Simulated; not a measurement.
# LiPt: a listed cell, distorted in several ways, part 2 of 2

Aim: see how energy, forces, stress and gap of LiPt answer to random distortions, further strains and shifts, distortions that keep the symmetry. Nothing is relaxed unless a step says so.

DFT PBE, scalar-relativistic, plane waves, PAW. The steps go on from the part before.

**7. A change within the space group**

Against the listed cell: strain xx, yy, zz, yz, xz, xy = +3.2, +3.2, -5.8, +0.0, +0.0, +0.0 %.

Input file input.yaml:

```yaml
crystal:
  lattice:
    - [2.8157336861, 0.0, 0.0]
    - [-1.407866843, 2.4384969025, 0.0]
    - [0.0, 0.0, 3.98156816]
  atoms:
    - { symbol: Li, position: [0.0, 0.0, 0.5] }
    - { symbol: Pt, position: [0.6666666667, 0.3333333333, 0.0] }
basis:
  ecutwfc: 420
kpoints:
  mp_grid: { grid: [18, 18, 10] }
hamiltonian:
  xc: pbe
scf:
  occupations: { method: gaussian, width: 0.1 }
output:
  forces: true
  stress: true
  eigenvalues: true
  write_density: true
  write_potential: true
  elf: true
  volumetric_format: npy
```

Command:

```sh
> dft run input.yaml --threads 1 --pin off --max-ram 1331MiB --backend cpu --events-out ev --progress --plain --runs-dir out
```

The log of the run:

```text
Warning: RAYON_NUM_THREADS=1 ignored (pool sized by the plan → 1); use --threads N
Engine: dft, x86_64-unknown-linux-gnu
Pseudopotentials: kind: paw
Pseudopotential: Li, paw, valence charge 3, recommended cutoff 420 eV (normal), Li.paw
Pseudopotential: Pt, paw, valence charge 18, recommended cutoff 420 eV (normal), Pt.paw
Functional definition: PBE
  parameter kappa = 0.804
  parameter beta = 0.06672455060314922
  exchange = pbe_x(kappa = kappa, mu = beta*pi^2/3)
  correlation = pbe_c(beta = beta)
Crystal: 2 atoms, lattice volume = 27.338 Å³
Basis set: ecut = 420 eV, 565 PW (Γ), exchange–correlation on 40×40×54 points (8 copies of the dense FFT grid, shifted against one another)
Bands: 15, of which v1, the nominal top of the filled ones, is band 11 counted from 1 (10 counted from 0)
Symmetry: 12 space group operations
Space group: P-6m2 (ITA 187), of the structure as read, at distance tolerance 3.0e-5 Å
k-points: 222 of 3240 (time reversal used)
Non-local potential: Li, projectors of the file, l = 0: 3, l = 1: 2, l = 2: 1
Non-local potential: Pt, projectors of the file, l = 0: 3, l = 1: 2, l = 2: 2, l = 3: 1
PAW form: soft (Blöchl's): semilocal exchange-correlation on the pseudo side does not see the compensation charge
PAW one-centre angular grid: Li, 110 points (default); XC on 64 Gauss nodes
PAW one-centre angular grid: Pt, 590 points (default); XC on 64 Gauss nodes
Initial density: superposition of atomic densities (neutral atoms: chi_scale 0, normalization atom), corrected by the library's trained network
Initial wavefunctions: pseudopotential atomic-orbital guess
Functional: x = pbe(κ = 0.804, μ = 0.2195149727645171), c = pbe(β = 0.06672455060314922)
SCF iter   1: F=—  HF=-12728.868035 eV  |F-HF|=—  |Δ(HF+E_count)|=         —  Δρ=3.28e-3  dr2=9.39e-4  ethr=1.77e-3  ⟨swp⟩=5.0  Hψ=15449  notcnv=0
preconditioner: auto → none  [metal: Δε(μ)=0.026 eV  Ē_g=10.757 eV  σ=0.100 eV  W_gap=0.15  n_scr=8 (ndim 8)  ℏωp=23.6 eV  f_vac=0.000  D(μ)=0.85/eV (n_scr^D=2)  sad-step TF]
SCF iter   2: F=—  HF=-12728.869105 eV  |F-HF|=—  |Δ(HF+E_count)|=   1.07e-3  Δρ=1.88e-3  dr2=5.05e-4  ethr=4.47e-6  ⟨swp⟩=2.0  Hψ=6290  notcnv=0
SCF iter   3: F=—  HF=-12728.869174 eV  |F-HF|=—  |Δ(HF+E_count)|=   6.90e-5  Δρ=2.61e-4  dr2=1.09e-5  ethr=2.41e-6  ⟨swp⟩=2.2  Hψ=4198  notcnv=0
SCF iter   4: F=—  HF=-12728.869184 eV  |F-HF|=—  |Δ(HF+E_count)|=   1.01e-5  Δρ=8.26e-5  dr2=2.33e-6  ethr=5.18e-8  ⟨swp⟩=2.1  Hψ=5381  notcnv=0
iter 5 did not close the SCF: its close was put off for the readings that it lacked (scf_convergence_deferred on its scf_iter line)
SCF iter   5: F=-12728.869184 eV  HF=-12728.869184 eV  |F-HF|=1.69e-8  |Δ(HF+E_count)|=   2.73e-7  Δρ=1.07e-5  dr2=3.01e-8  ethr=1.11e-8  ⟨swp⟩=2.3  Hψ=4318  notcnv=0
SCF iter   6: F=-12728.869184 eV  HF=-12728.869184 eV  |F-HF|=3.64e-12  |Δ(HF+E_count)|=   8.40e-9  Δρ=3.19e-6  dr2=7.94e-10  ethr=1.43e-10  ⟨swp⟩=5.7  Hψ=17836  notcnv=0
SCF 1 converged in 6 iterations: F = -12728.869184 eV  dr2 = 7.94e-10
SCF converged after 6 iterations
Free energy (F): -12728.869184 eV
Harris-Foulkes:  -12728.869184 eV  (|F-HF|=3.64e-12)
Internal energy: -12728.864908 eV  (E = F + TS)
E sigma→0 (E₀):  -12728.867046 eV
Entropy (-TS):   -0.004276 eV (-2.138 meV/atom)
Fermi energy:    13.805701 eV
--- Per-component energies (eV) ---
  E_band       = -344.330006
  E_kinetic    = 661.572933
  E_local      = -2309.896448  (includes V_loc(G=0)·N_el)
  E_nonlocal   = 166.595355
  E_hartree    = 878.542736
  E_xc         = -273.291946
  E_vxc        = -317.621163  (∫ρ·V_xc dr)
  E_paw        = -9475.345361  (= ΣΔE_a)
  E_vpaw       = -302.065825  (= ΣTr[D̂ρ^β])
  E_aug_tail   = 0.000241  (compensation charges beyond the density's cutoff)
  E_ewald      = -2377.042416
  E_smearing   = -0.004276  (= −TS)
  E_closure    = -0.000000  (closes the sum)
  Σ components = -12728.869184   (vs F -12728.869184, Δ=0.00e0)
--- Forces (eV/Å), atoms counted from 1 ---
  atom   1  Li     0.00000000     0.00000000    -0.00000000
  atom   2  Pt    -0.00000000    -0.00000000     0.00000000
  max |Σ_I F_I| component: 2.31e-17 eV/Å
--- Stress (GPa, compression-positive) ---
       -4.106896      -0.000000       0.000000
        0.000000      -4.106896       0.000000
        0.000000       0.000000       7.976687
  P = ⅓ Tr σ = -0.0790 GPa (-0.790 kbar)
--- Band table (eV; the first three rows and the last of 222) ---
  k-point 0: bands = ["-84.2241", "-38.3614", "-38.3614", "-38.3283", "-31.4941", "6.0194", "9.4582", "10.7977", "10.7977", "12.8461", "12.8461", "15.2102", "22.5843", "29.4383", "29.6004"]
  k-point 1: bands = ["-84.2241", "-38.3614", "-38.3614", "-38.3288", "-31.4934", "6.0505", "9.5202", "10.8004", "10.8004", "12.8349", "12.8349", "14.8988", "22.9910", "29.3791", "29.6285"]
  k-point 2: bands = ["-84.2241", "-38.3614", "-38.3614", "-38.3301", "-31.4918", "6.1319", "9.7144", "10.8076", "10.8076", "12.8060", "12.8060", "14.1323", "24.0340", "29.2420", "29.6503"]
  k-point 221: bands = ["-84.2040", "-38.5767", "-38.5753", "-38.2867", "-31.4561", "9.9780", "10.3340", "10.4712", "10.6533", "12.1936", "16.5463", "18.6305", "20.1508", "20.2486", "21.1296"]
```

Run time: 19 s. Hardware: 1 thread of an x86-64 CPU, shared host; peak memory 0.4 GiB.

Density in a lattice plane of the grid's cell (edges 2.82 and 3.98 Å, at 0.000 of the third edge), which holds Li.

Values in e/Å³, 12 rows by 8 columns:
```
0.25 0.30 0.52 1.02 1.39 1.02 0.52 0.30
0.20 0.23 0.35 0.55 0.67 0.55 0.35 0.23
0.14 0.16 0.20 0.26 0.29 0.26 0.20 0.16
0.30 0.16 0.13 0.14 0.15 0.14 0.13 0.16
3.98 1.33 0.12 0.08 0.09 0.08 0.12 1.33
9.48 3.45 0.20 0.07 0.07 0.07 0.20 3.45
3.98 1.33 0.12 0.08 0.09 0.08 0.12 1.33
0.30 0.16 0.13 0.14 0.15 0.14 0.13 0.16
0.14 0.16 0.20 0.26 0.29 0.26 0.20 0.16
0.20 0.23 0.35 0.55 0.67 0.55 0.35 0.23
0.25 0.30 0.52 1.02 1.39 1.02 0.52 0.30
0.27 0.34 0.62 1.36 1.92 1.36 0.62 0.33
```
Columns run along the first of these edges and rows up along the second, over one cell in 8 and 12 even steps from the bottom left corner. Atoms in the plane (fractional): Li at (1.00, 0.50).

ELF in the same plane.

Ten even steps from ' ' (0.03) to '@' (1.00):
```
::::::::::::----------::::::::::
::::::::::::----------::::::::::
::::::::::::----------::::::::::
::::::::::::::------::::::::::::
......::::--------------::::....
      ..::::----------::::..    
          ..::::::::::..        
##++::      ....::....      ::++
@@@@##::      ......      ::##@@
@@@@@@--        ..        --@@@@
@@@@##::      ......      ::##@@
##++::      ....::....      ::++
          ..::::::::::..        
      ..::::----------::::..    
......::::--------------::::....
::::::::::::::------::::::::::::
::::::::::::----------::::::::::
::::::::::::----------::::::::::
::::::::::::----------::::::::::
::::::::::::----==----::::::::::
```
Columns run along the first of these edges and rows up along the second, over one cell in 16 and 20 even steps from the bottom left corner. Atoms in the plane (fractional): Li at (1.00, 0.50).

Both are smooth fields of the valence electrons: close to the nuclei they are not physical.

**8. A distortion that keeps the symmetry**

The change: strain xx, yy, zz, yz, xz, xy = -1.9, -1.9, -4.9, +0.0, +0.0, +0.0 %.

Input file input.yaml:

```yaml
crystal:
  lattice:
    - [2.6766329065, 0.0, 0.0]
    - [-1.3383164532, 2.3180320937, 0.0]
    - [0.0, 0.0, 4.01964442]
  atoms:
    - { symbol: Li, position: [0.0, 0.0, 0.5] }
    - { symbol: Pt, position: [0.6666666667, 0.3333333333, 0.0] }
basis:
  ecutwfc: 420
kpoints:
  mp_grid: { grid: [18, 18, 10] }
hamiltonian:
  xc: pbe
scf:
  occupations: { method: gaussian, width: 0.1 }
output:
  forces: true
  stress: true
  eigenvalues: true
  populations: true
```

Command:

```sh
> dft run input.yaml --threads 1 --pin off --max-ram 1331MiB --backend cpu --events-out ev --progress --plain --runs-dir out
```

The log of the run, cut to the lines that bear on the results:

```text
Warning: RAYON_NUM_THREADS=1 ignored (pool sized by the plan → 1); use --threads N
[...]
[... 4 set-up lines as earlier in the session ...]
[...]
Crystal: 2 atoms, lattice volume = 24.940 Å³
Basis set: ecut = 420 eV, 499 PW (Γ), exchange–correlation on 36×36×54 points (8 copies of the dense FFT grid, shifted against one another)
Bands: 15, of which v1, the nominal top of the filled ones, is band 11 counted from 1 (10 counted from 0)
[... 1 set-up line as earlier in the session ...]
Space group: P-6m2 (ITA 187), of the structure as read, at distance tolerance 2.9e-5 Å
k-points: 222 of 3240 (time reversal used)
[...]
SCF converged after 6 iterations
Free energy (F): -12728.790900 eV
[...]
E sigma→0 (E₀):  -12728.788689 eV
Entropy (-TS):   -0.004421 eV (-2.211 meV/atom)
Fermi energy:    15.867827 eV
[...]
--- Forces (eV/Å), atoms counted from 1 ---
  atom   1  Li     0.00000000     0.00000000     0.00000000
  atom   2  Pt    -0.00000000    -0.00000000     0.00000000
[...]
--- Stress (GPa, compression-positive) ---
       18.301970       0.000000       0.000000
        0.000000      18.301970      -0.000000
        0.000000      -0.000000      13.492926
  P = ⅓ Tr σ = 16.6990 GPa (166.990 kbar)
--- Band table (eV; the first three rows and the last of 222) ---
  k-point 0: bands = ["-82.6606", "-36.7586", "-36.7120", "-36.7120", "-29.7674", "7.0019", "10.6768", "12.1953", "12.1953", "14.8253", "14.8253", "16.2469", "24.1762", "31.6556", "33.0058"]
[...]
--- Löwdin populations: 2 sites ---
  site symbol       q [e]
     0     Li      2.5656
     1     Pt     18.2155
  spilling = 0.010424 (of n_electrons = 21.000000)
```

Wall time 16 s (1 thread of an x86-64 CPU, shared host); peak memory 0.39 GiB.

Site by site:

| atom | Löwdin electrons |
| --- | --- |
| Li1 | 2.57 |
| Pt2 | 18.22 |

The Löwdin counts miss 0.22 of the 21 electrons, which the atomic orbitals do not span, so they are no charges.

**9. All points side by side**

The summary covers parts 1 to 2.

| step | case | energy (meV/atom) | pressure (GPa) | largest force (eV/Å) | gap on the mesh (eV) |
| --- | --- | --- | --- | --- | --- |
| 2 | a change within the space group | +0.0 | 12.9 | 0.00 | 0.00 |
| 3 | random moves and strain, cell strained | -7.7* | -1.6 | 0.90 | 0.00 |
| 4 | a distortion that keeps the symmetry | -78.3 | 2.2 | 0.00 | 0.00 |
| 5 | random moves and strain, cell strained | -61.9* | -1.9 | 0.22 | 0.00 |
| 6 | random moves and strain, cell strained | -30.3* | 7.7 | 0.78 | 0.00 |
| 7 | a change within the space group | -63.0 | -0.1 | 0.00 | 0.00 |
| 8 | a distortion that keeps the symmetry | -23.8 | 16.7 | 0.00 | 0.00 |

Energies are counted from step 2, with the smearing taken to zero; a star marks another k mesh, which can shift energies by itself, so starred rows don't rank against the others. A gap of 0.00 means none on the mesh at this level.

Among the distorted cells of the listed formula and level the largest force, 0.90 eV/Å, comes in step 3, shared by 2 atoms. The distorted cells of the listed formula and level show no gap on the mesh. Spin-orbit coupling is left out for Pt.
